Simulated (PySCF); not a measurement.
# PdF4 at other levels of theory, part 2 of 2

PySCF 2.14.0; each run moves one setting of the base script, with the edits that it forces. The steps go on from the part before.

**5. Gradient**

Edit 3 changes step after the SCF: none → gradient.

File input.py:

```python
from pyscf import gto, scf

mol = gto.M(
    atom='Pd 0 0 -0.2141; F 0 1.9187 -0.4155; F 0 -1.9187 -0.4155; F 1.4275 0 1.004; F -1.4275 0 1.004',
    basis='sbkjc',
    ecp={'Pd': 'sbkjc', 'F': 'sbkjc'},
    charge=0,
    spin=0,
    verbose=4,
)
mf = scf.RHF(mol)
mf.level_shift = 0.3
mf.kernel()
mf.nuc_grad_method().kernel()
mf.dip_moment()
print('orbital energies (hartree):', mf.mo_energy[..., max(0, mol.nelec[1]-3):mol.nelec[0]+3].round(4))
```

Command:

```console
$ OMP_NUM_THREADS=1 python input.py
```

The log of the run:

```text
PySCF version 2.14.0

[INPUT] verbose = 4
[INPUT] num. atoms = 5
[INPUT] num. electrons = 46
[INPUT] charge = 0
[INPUT] spin (= nelec alpha-beta = 2S) = 0
[INPUT] symmetry False subgroup None
[INPUT] Mole.unit = angstrom
[INPUT] Symbol           X                Y                Z      unit          X                Y                Z       unit  Magmom
[INPUT]  1 Pd     0.000000000000   0.000000000000  -0.214100000000 AA    0.000000000000   0.000000000000  -0.404590363269 Bohr   0.0
[INPUT]  2 F      0.000000000000   1.918700000000  -0.415500000000 AA    0.000000000000   3.625817515203  -0.785181204757 Bohr   0.0
[INPUT]  3 F      0.000000000000  -1.918700000000  -0.415500000000 AA    0.000000000000  -3.625817515203  -0.785181204757 Bohr   0.0
[INPUT]  4 F      1.427500000000   0.000000000000   1.004000000000 AA    2.697584042817   0.000000000000   1.897285029063 Bohr   0.0
[INPUT]  5 F     -1.427500000000   0.000000000000   1.004000000000 AA   -2.697584042817   0.000000000000   1.897285029063 Bohr   0.0

nuclear repulsion = 193.317973853832
number of shells = 27
number of NR pGTOs = 121
number of NR cGTOs = 63
basis = sbkjc
ecp = {'Pd': 'sbkjc', 'F': 'sbkjc'}

******** <class 'pyscf.scf.hf.RHF'> ********
method = RHF
initial guess = minao
damping factor = 0
level_shift factor = 0.3
DIIS = <class 'pyscf.scf.diis.CDIIS'>
diis_start_cycle = 1
diis_space = 8
diis_damp = 0
SCF conv_tol = 1e-09
SCF conv_tol_grad = None
SCF max_cycles = 50
direct_scf = True
direct_scf_tol = 1e-13
Set gradient conv threshold to 3.16228e-05
Initial guess from minao.
init E= -196.843408387999
  HOMO = 0.44475117351578  LUMO = 0.450707473699547  gap/eV = 0.16208
cycle= 1 E= -204.003726139946  delta_E= -7.16  |g|= 6.14  |ddm|= 11.9
  HOMO = -1.22518648026478  LUMO = -1.20505057799296  gap/eV = 0.54793
cycle= 2 E= -195.983229424865  delta_E= 8.02  |g|= 12.5  |ddm|= 17.6
  HOMO = -1.09552870436596  LUMO = -0.853939227108382  gap/eV = 6.57398
cycle= 3 E= -212.650372516701  delta_E= -16.7  |g|=  7.1  |ddm|=    8
  HOMO = -0.792073344882392  LUMO = -0.464615620047199  gap/eV = 8.91058
cycle= 4 E= -217.077813516896  delta_E= -4.43  |g|= 4.42  |ddm|= 4.73
  HOMO = -0.673701895731921  LUMO = -0.381817787298827  gap/eV = 7.94257
cycle= 5 E= -219.072111363969  delta_E= -1.99  |g|= 2.88  |ddm|= 2.75
  HOMO = -0.313546195065267  LUMO = -0.184838228858749  gap/eV = 3.50232
cycle= 6 E= -220.29290445007  delta_E= -1.22  |g|= 1.01  |ddm|= 1.71
  HOMO = -0.136586692798776  LUMO = -0.0320773918407964  gap/eV = 2.84384
cycle= 7 E= -220.690353942799  delta_E= -0.397  |g|= 0.398  |ddm|= 1.15
  HOMO = -0.238607982638908  LUMO = -0.000992650685121887  gap/eV = 6.46584
cycle= 8 E= -220.876641981674  delta_E= -0.186  |g|= 0.724  |ddm|= 0.819
  HOMO = -0.281386101744824  LUMO = 0.0333814833389638  gap/eV = 8.56526
cycle= 9 E= -220.916045003509  delta_E= -0.0394  |g|= 1.01  |ddm|= 0.572
  HOMO = -0.30252468201727  LUMO = 0.0343197802412831  gap/eV = 9.16600
cycle= 10 E= -220.891397193425  delta_E= 0.0246  |g|= 1.22  |ddm|= 0.353
  HOMO = -0.307801733391059  LUMO = 0.03974941348865  gap/eV = 9.45735
cycle= 11 E= -220.846296697557  delta_E= 0.0451  |g|= 1.37  |ddm|= 0.198
  HOMO = -0.298908693009626  LUMO = 0.0411291732616359  gap/eV = 9.25290
cycle= 12 E= -220.80016367761  delta_E= 0.0461  |g|= 1.48  |ddm|= 0.114
  HOMO = -0.346778514367073  LUMO = 0.0446119624633234  gap/eV = 10.65028
cycle= 13 E= -220.876322297456  delta_E= -0.0762  |g|= 1.33  |ddm|= 0.174
  HOMO = -0.428028972795989  LUMO = 0.0298520421874366  gap/eV = 12.45958
cycle= 14 E= -221.024816829417  delta_E= -0.148  |g|= 0.973  |ddm|= 0.315
  HOMO = -0.463859061839771  LUMO = 0.0242420699045249  gap/eV = 13.28191
cycle= 15 E= -221.115316979922  delta_E= -0.0905  |g|= 0.735  |ddm|= 0.267
  HOMO = -0.544386695690374  LUMO = 0.0226667751390375  gap/eV = 15.43031
cycle= 16 E= -221.253335685583  delta_E= -0.138  |g|= 0.118  |ddm|= 0.726
  HOMO = -0.546128063943252  LUMO = 0.0228581629976734  gap/eV = 15.48290
cycle= 17 E= -221.264737674365  delta_E= -0.0114  |g|= 0.0801  |ddm|= 0.161
  HOMO = -0.553068130904813  LUMO = 0.0300613445246292  gap/eV = 15.86776
cycle= 18 E= -221.272712006322  delta_E= -0.00797  |g|= 0.0494  |ddm|= 0.161
  HOMO = -0.563915182422442  LUMO = 0.0304703951567671  gap/eV = 16.17406
cycle= 19 E= -221.277881058498  delta_E= -0.00517  |g|= 0.0393  |ddm|= 0.166
  HOMO = -0.566754708616225  LUMO = 0.0329924104956563  gap/eV = 16.31995
cycle= 20 E= -221.280230246821  delta_E= -0.00235  |g|= 0.0248  |ddm|=  0.1
  HOMO = -0.571131162780594  LUMO = 0.0360445476698663  gap/eV = 16.52209
cycle= 21 E= -221.281636899016  delta_E= -0.00141  |g|= 0.0205  |ddm|= 0.0933
  HOMO = -0.573381508475896  LUMO = 0.0374368396905034  gap/eV = 16.62121
cycle= 22 E= -221.282410532335  delta_E= -0.000774  |g|= 0.0155  |ddm|= 0.0715
  HOMO = -0.573161804834339  LUMO = 0.0389747435512788  gap/eV = 16.65708
cycle= 23 E= -221.282739621628  delta_E= -0.000329  |g|= 0.00855  |ddm|= 0.0399
  HOMO = -0.574243747304824  LUMO = 0.0395569775418876  gap/eV = 16.70237
cycle= 24 E= -221.282920128266  delta_E= -0.000181  |g|= 0.00647  |ddm|= 0.0325
  HOMO = -0.574123945142813  LUMO = 0.040782423888535  gap/eV = 16.73245
cycle= 25 E= -221.283020165302  delta_E= -0.0001  |g|= 0.00445  |ddm|= 0.0258
  HOMO = -0.574041599986866  LUMO = 0.0420300082482781  gap/eV = 16.76416
cycle= 26 E= -221.283075488597  delta_E= -5.53e-05  |g|= 0.00274  |ddm|= 0.0211
  HOMO = -0.57377835929509  LUMO = 0.0427555239595746  gap/eV = 16.77674
cycle= 27 E= -221.283098874849  delta_E= -2.34e-05  |g|= 0.00181  |ddm|= 0.0138
  HOMO = -0.573618202707455  LUMO = 0.0434499061475133  gap/eV = 16.79128
cycle= 28 E= -221.283109539934  delta_E= -1.07e-05  |g|= 0.00107  |ddm|= 0.0103
  HOMO = -0.573614098243658  LUMO = 0.043407321690949  gap/eV = 16.79001
cycle= 29 E= -221.283112210207  delta_E= -2.67e-06  |g|= 0.000684  |ddm|= 0.00463
  HOMO = -0.573579994753969  LUMO = 0.0434782112392781  gap/eV = 16.79101
cycle= 30 E= -221.283113371782  delta_E= -1.16e-06  |g|= 0.00043  |ddm|= 0.00333
  HOMO = -0.573571575780941  LUMO = 0.0434372305634317  gap/eV = 16.78966
cycle= 31 E= -221.283113772241  delta_E= -4e-07  |g|= 0.000269  |ddm|= 0.0017
  HOMO = -0.573554374937971  LUMO = 0.0434346301399083  gap/eV = 16.78913
cycle= 32 E= -221.283113967698  delta_E= -1.95e-07  |g|= 0.000192  |ddm|= 0.0012
  HOMO = -0.573541795496083  LUMO = 0.0433786670389406  gap/eV = 16.78726
cycle= 33 E= -221.283114092893  delta_E= -1.25e-07  |g|= 0.000126  |ddm|= 0.00095
  HOMO = -0.5735435236386  LUMO = 0.0433678207509785  gap/eV = 16.78701
cycle= 34 E= -221.283114134319  delta_E= -4.14e-08  |g|= 8.27e-05  |ddm|= 0.00051
  HOMO = -0.573535276294888  LUMO = 0.0433580603734492  gap/eV = 16.78652
cycle= 35 E= -221.283114153331  delta_E= -1.9e-08  |g|= 5.5e-05  |ddm|= 0.000429
  HOMO = -0.573534151549591  LUMO = 0.0433545525598574  gap/eV = 16.78640
cycle= 36 E= -221.283114157441  delta_E= -4.11e-09  |g|= 3.02e-05  |ddm|= 0.000188
  HOMO = -0.573534334760339  LUMO = 0.0433503624879506  gap/eV = 16.78629
cycle= 37 E= -221.2831141584  delta_E= -9.59e-10  |g|= 1.44e-05  |ddm|= 7.47e-05
  HOMO = -0.573534256992223  LUMO = -0.256648531681098  gap/eV = 8.62290
Extra cycle  E= -221.283114158605  delta_E= -2.05e-10  |g|= 1.33e-05  |ddm|= 2.7e-05
converged SCF energy = -221.283114158605

******** <class 'pyscf.grad.rhf.Gradients'> for <class 'pyscf.scf.hf.RHF'> ********
unit = Eh/Bohr
--------------- RHF gradients ---------------
         x                y                z
0 Pd    -0.0000000010     0.0000000140     0.0079936118
1 F    -0.0000000073    -0.0076813898     0.0378305686
2 F     0.0000000081     0.0076813977     0.0378305570
3 F    -0.0535604374    -0.0000000033    -0.0418273687
4 F     0.0535604376    -0.0000000186    -0.0418273688
----------------------------------------------
Dipole moment(X, Y, Z, Debye): -0.00000,  0.00000, -2.81702
orbital energies (hartree): [-0.5982 -0.5949 -0.5735 -0.2566 -0.2533  0.0144]
```

Wall time 5.9 s (1 thread of Arm Neoverse N1, shared host).

Outcome: E(SCF) = -221.283114 Eh (no change), μ = 2.82 D.

**6. Pbe (RKS)**

Edit 4 changes functional: none (Hartree–Fock) → pbe; SCF type: RHF → RKS; step after the SCF: none → analyze.

File input.py:

```python
from pyscf import gto, dft

mol = gto.M(
    atom='Pd 0 0 -0.2141; F 0 1.9187 -0.4155; F 0 -1.9187 -0.4155; F 1.4275 0 1.004; F -1.4275 0 1.004',
    basis='sbkjc',
    ecp={'Pd': 'sbkjc', 'F': 'sbkjc'},
    charge=0,
    spin=0,
    verbose=4,
)
mf = dft.RKS(mol, xc='pbe')
mf.level_shift = 0.3
mf.kernel()
mf.mulliken_pop()
mf.dip_moment()
print('orbital energies (hartree):', mf.mo_energy[..., max(0, mol.nelec[1]-3):mol.nelec[0]+3].round(4))
```

Command:

```console
$ OMP_NUM_THREADS=1 python input.py
```

The log of the run:

```text
PySCF version 2.14.0

[INPUT] verbose = 4
[INPUT] num. atoms = 5
[INPUT] num. electrons = 46
[INPUT] charge = 0
[INPUT] spin (= nelec alpha-beta = 2S) = 0
[INPUT] symmetry False subgroup None
[INPUT] Mole.unit = angstrom
[INPUT] Symbol           X                Y                Z      unit          X                Y                Z       unit  Magmom
[INPUT]  1 Pd     0.000000000000   0.000000000000  -0.214100000000 AA    0.000000000000   0.000000000000  -0.404590363269 Bohr   0.0
[INPUT]  2 F      0.000000000000   1.918700000000  -0.415500000000 AA    0.000000000000   3.625817515203  -0.785181204757 Bohr   0.0
[INPUT]  3 F      0.000000000000  -1.918700000000  -0.415500000000 AA    0.000000000000  -3.625817515203  -0.785181204757 Bohr   0.0
[INPUT]  4 F      1.427500000000   0.000000000000   1.004000000000 AA    2.697584042817   0.000000000000   1.897285029063 Bohr   0.0
[INPUT]  5 F     -1.427500000000   0.000000000000   1.004000000000 AA   -2.697584042817   0.000000000000   1.897285029063 Bohr   0.0

nuclear repulsion = 193.317973853832
number of shells = 27
number of NR pGTOs = 121
number of NR cGTOs = 63
basis = sbkjc
ecp = {'Pd': 'sbkjc', 'F': 'sbkjc'}

******** <class 'pyscf.dft.rks.RKS'> ********
method = RKS
initial guess = minao
damping factor = 0
level_shift factor = 0.3
DIIS = <class 'pyscf.scf.diis.CDIIS'>
diis_start_cycle = 1
diis_space = 8
diis_damp = 0
SCF conv_tol = 1e-09
SCF conv_tol_grad = None
SCF max_cycles = 50
direct_scf = True
direct_scf_tol = 1e-13
XC library pyscf.dft.libxc version 7.0.0
    S. Lehtola, C. Steigemann, M. J.T. Oliveira, and M. A.L. Marques.,  SoftwareX 7, 1–5 (2018)
XC functionals = pbe
    J. P. Perdew, K. Burke, and M. Ernzerhof.,  Phys. Rev. Lett. 77, 3865 (1996)
    J. P. Perdew, K. Burke, and M. Ernzerhof.,  Phys. Rev. Lett. 78, 1396 (1997)
    J. P. Perdew, K. Burke, and M. Ernzerhof.,  Phys. Rev. Lett. 77, 3865 (1996)
    J. P. Perdew, K. Burke, and M. Ernzerhof.,  Phys. Rev. Lett. 78, 1396 (1997)
radial grids:
    Treutler-Ahlrichs [JCP 102, 346 (1995); DOI:10.1063/1.469408] (M4) radial grids

becke partition: Becke, JCP 88, 2547 (1988); DOI:10.1063/1.454033
pruning grids: <function nwchem_prune>
grids dens level: 3
symmetrized grids: False
atomic radii adjust function: <function treutler_atomic_radii_adjust>
small_rho_cutoff = 0
Set gradient conv threshold to 3.16228e-05
Initial guess from minao.
tot grids = 79224
init E= -200.056300679876
  HOMO = 0.440192423039416  LUMO = 0.442430832678706  gap/eV = 0.06091
cycle= 1 E= -199.599878083078  delta_E= 0.456  |g|= 9.93  |ddm|= 14.6
  HOMO = -1.23236973746609  LUMO = -1.22915301533798  gap/eV = 0.08753
cycle= 2 E= -167.032329183174  delta_E= 32.6  |g|=   17  |ddm|= 23.6
  HOMO = -1.01116555505276  LUMO = -0.994904333266483  gap/eV = 0.44249
cycle= 3 E= -216.307580672246  delta_E= -49.3  |g|= 6.43  |ddm|= 17.6
  HOMO = -0.46996217321029  LUMO = -0.23067902950329  gap/eV = 6.51123
cycle= 4 E= -221.10761344396  delta_E= -4.8  |g|= 3.19  |ddm|= 4.47
  HOMO = -0.132870802458715  LUMO = -0.107908749982572  gap/eV = 0.67925
cycle= 5 E= -221.919746023838  delta_E= -0.812  |g|= 2.85  |ddm|= 4.47
  HOMO = -0.236510338275976  LUMO = 0.0823307530208668  gap/eV = 8.67611
cycle= 6 E= -223.260517943286  delta_E= -1.34  |g|= 1.46  |ddm|= 1.21
  HOMO = -0.327658394839931  LUMO = -0.0675677272872415  gap/eV = 7.07743
cycle= 7 E= -223.728829824847  delta_E= -0.468  |g|= 0.574  |ddm|= 0.76
  HOMO = -0.316283833315207  LUMO = -0.0400278803271612  gap/eV = 7.51731
cycle= 8 E= -223.812163261684  delta_E= -0.0833  |g|= 0.244  |ddm|= 0.404
  HOMO = -0.298706081322316  LUMO = -0.0387419662557549  gap/eV = 7.07398
cycle= 9 E= -223.830153497029  delta_E= -0.018  |g|= 0.109  |ddm|= 0.279
  HOMO = -0.312365198361033  LUMO = -0.0286464081317463  gap/eV = 7.72038
cycle= 10 E= -223.831870145994  delta_E= -0.00172  |g|= 0.123  |ddm|= 0.126
  HOMO = -0.315599490678453  LUMO = -0.0218895299092527  gap/eV = 7.99226
cycle= 11 E= -223.833088294556  delta_E= -0.00122  |g|= 0.111  |ddm|= 0.0777
  HOMO = -0.314900040943128  LUMO = -0.0146046489900513  gap/eV = 8.17145
cycle= 12 E= -223.835186396395  delta_E= -0.0021  |g|= 0.0519  |ddm|= 0.057
  HOMO = -0.316021677019887  LUMO = -0.0124009291792011  gap/eV = 8.26194
cycle= 13 E= -223.835874674268  delta_E= -0.000688  |g|= 0.0123  |ddm|= 0.0369
  HOMO = -0.315926239232635  LUMO = -0.0125651352268883  gap/eV = 8.25488
cycle= 14 E= -223.835992857604  delta_E= -0.000118  |g|= 0.00567  |ddm|= 0.0202
  HOMO = -0.317042453640396  LUMO = -0.0127782062219075  gap/eV = 8.27945
cycle= 15 E= -223.836034784641  delta_E= -4.19e-05  |g|= 0.0046  |ddm|= 0.0129
  HOMO = -0.316941069723145  LUMO = -0.0126024976776704  gap/eV = 8.28147
cycle= 16 E= -223.836055652981  delta_E= -2.09e-05  |g|= 0.00503  |ddm|= 0.00875
  HOMO = -0.316999292096333  LUMO = -0.0127023738196899  gap/eV = 8.28034
cycle= 17 E= -223.836069920771  delta_E= -1.43e-05  |g|= 0.00444  |ddm|= 0.00659
  HOMO = -0.31694071938015  LUMO = -0.012506450106093  gap/eV = 8.28408
cycle= 18 E= -223.836077890751  delta_E= -7.97e-06  |g|= 0.00432  |ddm|= 0.0049
  HOMO = -0.31692609981644  LUMO = -0.0125147009860744  gap/eV = 8.28346
cycle= 19 E= -223.836083982115  delta_E= -6.09e-06  |g|= 0.00366  |ddm|= 0.00388
  HOMO = -0.317034281254372  LUMO = -0.0125029163025068  gap/eV = 8.28672
cycle= 20 E= -223.836087155041  delta_E= -3.17e-06  |g|= 0.00347  |ddm|= 0.00293
  HOMO = -0.317034907399443  LUMO = -0.0125087626737277  gap/eV = 8.28658
cycle= 21 E= -223.836089742074  delta_E= -2.59e-06  |g|= 0.00297  |ddm|= 0.00231
  HOMO = -0.317029193312446  LUMO = -0.0124986725890763  gap/eV = 8.28670
cycle= 22 E= -223.836091605462  delta_E= -1.86e-06  |g|= 0.00248  |ddm|= 0.00186
  HOMO = -0.317006341315584  LUMO = -0.0124892659934295  gap/eV = 8.28633
cycle= 23 E= -223.836093007034  delta_E= -1.4e-06  |g|= 0.00194  |ddm|= 0.00156
  HOMO = -0.317019297340829  LUMO = -0.0124554769072467  gap/eV = 8.28760
cycle= 24 E= -223.836093668879  delta_E= -6.62e-07  |g|= 0.00178  |ddm|= 0.00117
  HOMO = -0.317017754082118  LUMO = -0.0124441380251774  gap/eV = 8.28787
cycle= 25 E= -223.836094150692  delta_E= -4.82e-07  |g|= 0.00159  |ddm|= 0.00092
  HOMO = -0.317015883221911  LUMO = -0.0124494752790572  gap/eV = 8.28767
cycle= 26 E= -223.836094558512  delta_E= -4.08e-07  |g|= 0.00133  |ddm|= 0.000764
  HOMO = -0.317024600668077  LUMO = -0.0124560795421096  gap/eV = 8.28773
cycle= 27 E= -223.836094858371  delta_E= -3e-07  |g|= 0.00106  |ddm|= 0.000628
  HOMO = -0.317025969725073  LUMO = -0.0124543250668419  gap/eV = 8.28782
cycle= 28 E= -223.836095037111  delta_E= -1.79e-07  |g|= 0.000897  |ddm|= 0.000516
  HOMO = -0.317025355147593  LUMO = -0.0124522036330448  gap/eV = 8.28786
cycle= 29 E= -223.83609516417  delta_E= -1.27e-07  |g|= 0.000754  |ddm|= 0.000423
  HOMO = -0.317022415229181  LUMO = -0.0124493359410254  gap/eV = 8.28786
cycle= 30 E= -223.836095255252  delta_E= -9.11e-08  |g|= 0.000626  |ddm|= 0.000351
  HOMO = -0.317021780454941  LUMO = -0.0124478521476648  gap/eV = 8.28788
cycle= 31 E= -223.836095316563  delta_E= -6.13e-08  |g|= 0.000526  |ddm|= 0.00029
  HOMO = -0.317022194025323  LUMO = -0.0124465996857923  gap/eV = 8.28792
cycle= 32 E= -223.83609535756  delta_E= -4.1e-08  |g|= 0.000446  |ddm|= 0.000236
  HOMO = -0.317025047270056  LUMO = -0.0124472222415561  gap/eV = 8.28798
cycle= 33 E= -223.836095385165  delta_E= -2.76e-08  |g|= 0.00038  |ddm|= 0.000188
  HOMO = -0.317025076185979  LUMO = -0.0124447155537148  gap/eV = 8.28805
cycle= 34 E= -223.836095402538  delta_E= -1.74e-08  |g|= 0.000337  |ddm|= 0.000149
  HOMO = -0.317025141060211  LUMO = -0.0124445134841449  gap/eV = 8.28806
cycle= 35 E= -223.83609541593  delta_E= -1.34e-08  |g|= 0.000293  |ddm|= 0.000124
  HOMO = -0.317024724186742  LUMO = -0.0124467079951898  gap/eV = 8.28799
cycle= 36 E= -223.836095427883  delta_E= -1.2e-08  |g|= 0.000238  |ddm|= 0.000111
  HOMO = -0.317023445916637  LUMO = -0.0124461266146385  gap/eV = 8.28797
cycle= 37 E= -223.836095435888  delta_E= -8e-09  |g|= 0.000197  |ddm|= 9.51e-05
  HOMO = -0.317023337284669  LUMO = -0.0124458691198708  gap/eV = 8.28798
cycle= 38 E= -223.836095441265  delta_E= -5.38e-09  |g|= 0.000165  |ddm|= 7.86e-05
  HOMO = -0.317023681014617  LUMO = -0.0124463493692755  gap/eV = 8.28797
cycle= 39 E= -223.836095445137  delta_E= -3.87e-09  |g|= 0.000136  |ddm|= 6.61e-05
  HOMO = -0.317024015936936  LUMO = -0.0124464301230724  gap/eV = 8.28798
cycle= 40 E= -223.836095447707  delta_E= -2.57e-09  |g|= 0.000113  |ddm|= 5.46e-05
  HOMO = -0.317023962269358  LUMO = -0.0124463144362421  gap/eV = 8.28798
cycle= 41 E= -223.836095449497  delta_E= -1.79e-09  |g|= 9.45e-05  |ddm|= 4.55e-05
  HOMO = -0.317023792548024  LUMO = -0.0124462021417555  gap/eV = 8.28798
cycle= 42 E= -223.836095450764  delta_E= -1.27e-09  |g|= 7.83e-05  |ddm|= 3.82e-05
  HOMO = -0.317023855477403  LUMO = -0.0124462572848767  gap/eV = 8.28798
cycle= 43 E= -223.836095451638  delta_E= -8.74e-10  |g|= 6.53e-05  |ddm|= 3.2e-05
  HOMO = -0.317023752394777  LUMO = -0.0124459795288701  gap/eV = 8.28798
cycle= 44 E= -223.836095452207  delta_E= -5.7e-10  |g|= 5.57e-05  |ddm|= 2.62e-05
  HOMO = -0.317023742884207  LUMO = -0.0124459407182478  gap/eV = 8.28798
cycle= 45 E= -223.836095452619  delta_E= -4.12e-10  |g|= 4.71e-05  |ddm|= 2.18e-05
  HOMO = -0.317023796079854  LUMO = -0.0124459740371097  gap/eV = 8.28798
cycle= 46 E= -223.836095452912  delta_E= -2.93e-10  |g|= 3.96e-05  |ddm|= 1.82e-05
  HOMO = -0.317023853162049  LUMO = -0.012446009557995  gap/eV = 8.28799
cycle= 47 E= -223.836095453117  delta_E= -2.05e-10  |g|= 3.32e-05  |ddm|= 1.52e-05
  HOMO = -0.317023842023109  LUMO = -0.0124459667000192  gap/eV = 8.28799
cycle= 48 E= -223.836095453261  delta_E= -1.44e-10  |g|= 2.8e-05  |ddm|= 1.26e-05
  HOMO = -0.317020992619133  LUMO = -0.312451080091683  gap/eV = 0.12435
Extra cycle  E= -223.836095446017  delta_E= 7.24e-09  |g|= 0.000174  |ddm|= 0.000241
converged SCF energy = -223.836095446017
 ** Mulliken pop  **
pop of  0 Pd 4s           0.83483
pop of  0 Pd 5s           0.45343
pop of  0 Pd 6s          -0.05424
pop of  0 Pd 7s           1.14905
pop of  0 Pd 4px          1.07563
pop of  0 Pd 4py          1.08851
pop of  0 Pd 4pz          1.07410
pop of  0 Pd 5px          0.18497
pop of  0 Pd 5py          0.16939
pop of  0 Pd 5pz          0.15548
pop of  0 Pd 6px          0.00496
pop of  0 Pd 6py          0.01296
pop of  0 Pd 6pz          0.01439
pop of  0 Pd 7px          0.91924
pop of  0 Pd 7py          0.91468
pop of  0 Pd 7pz          0.91948
pop of  0 Pd 4dxy         1.15183
pop of  0 Pd 4dyz         1.14891
pop of  0 Pd 4dz^2        1.03280
pop of  0 Pd 4dxz         0.54259
pop of  0 Pd 4dx2-y2      0.64196
pop of  0 Pd 5dxy         0.73067
pop of  0 Pd 5dyz         0.73105
pop of  0 Pd 5dz^2        0.69124
pop of  0 Pd 5dxz         0.45417
pop of  0 Pd 5dx2-y2      0.52125
pop of  0 Pd 6dxy         0.18649
pop of  0 Pd 6dyz         0.17911
pop of  0 Pd 6dz^2        0.15952
pop of  0 Pd 6dxz         0.05685
pop of  0 Pd 6dx2-y2      0.09788
pop of  1 F 2s            1.50032
pop of  1 F 3s            0.43197
pop of  1 F 2px           1.42704
pop of  1 F 2py           1.19567
pop of  1 F 2pz           1.45201
pop of  1 F 3px           0.43447
pop of  1 F 3py           0.33838
pop of  1 F 3pz           0.44573
pop of  2 F 2s            1.50032
pop of  2 F 3s            0.43197
pop of  2 F 2px           1.42703
pop of  2 F 2py           1.19567
pop of  2 F 2pz           1.45201
pop of  2 F 3px           0.43447
pop of  2 F 3py           0.33838
pop of  2 F 3pz           0.44573
pop of  3 F 2s            1.50883
pop of  3 F 3s            0.44314
pop of  3 F 2px           1.19239
pop of  3 F 2py           1.52288
pop of  3 F 2pz           1.34033
pop of  3 F 3px           0.33356
pop of  3 F 3py           0.43039
pop of  3 F 3pz           0.38131
pop of  4 F 2s            1.50883
pop of  4 F 3s            0.44314
pop of  4 F 2px           1.19239
pop of  4 F 2py           1.52288
pop of  4 F 2pz           1.34033
pop of  4 F 3px           0.33356
pop of  4 F 3py           0.43039
pop of  4 F 3pz           0.38131
 ** Mulliken atomic charges  **
charge of    0Pd =      0.75685
charge of    1F =     -0.22559
charge of    2F =     -0.22558
charge of    3F =     -0.15284
charge of    4F =     -0.15284
Dipole moment(X, Y, Z, Debye): -0.00001, -0.00006, -2.28014
orbital energies (hartree): [-0.3456 -0.3226 -0.317  -0.3125 -0.2679 -0.0911]
```

Run time: 23 s. Hardware: 1 thread of Arm Neoverse N1, shared host; peak memory 0.29 GiB.

Outcome: E(SCF) = -223.836095 Eh, μ = 2.28 D.

**7. Side by side**

What follows sums up all 2 parts.

```csv
run,E(SCF) (hartree),from base (eV),cycles,gap (eV),SCF dipole (D),after the SCF
base,-221.283114,0,37,8.62,2.82,n/a
TDA,-221.283114,0.0000,37,8.62,2.82,lowest root found 0.30 eV
ROHF,-221.283114,0.0000,37,n/a,2.82,n/a
gradient,-221.283114,0.0000,37,8.62,2.82,n/a
pbe (RKS),-223.836095,not comparable,48,0.12,2.28,n/a
```

Wall time on 1 thread of Arm Neoverse N1, shared host, start-up included: base 2 s; TDA 30 s; ROHF 2.4 s; gradient 5.9 s; pbe (RKS) 23 s.

**Reading.** No change of the SCF energy comes from ROHF. Total energies of different functionals can't be compared with each other; differences within one functional can. The dearest run is “TDA”, at 30 s against 2 s.
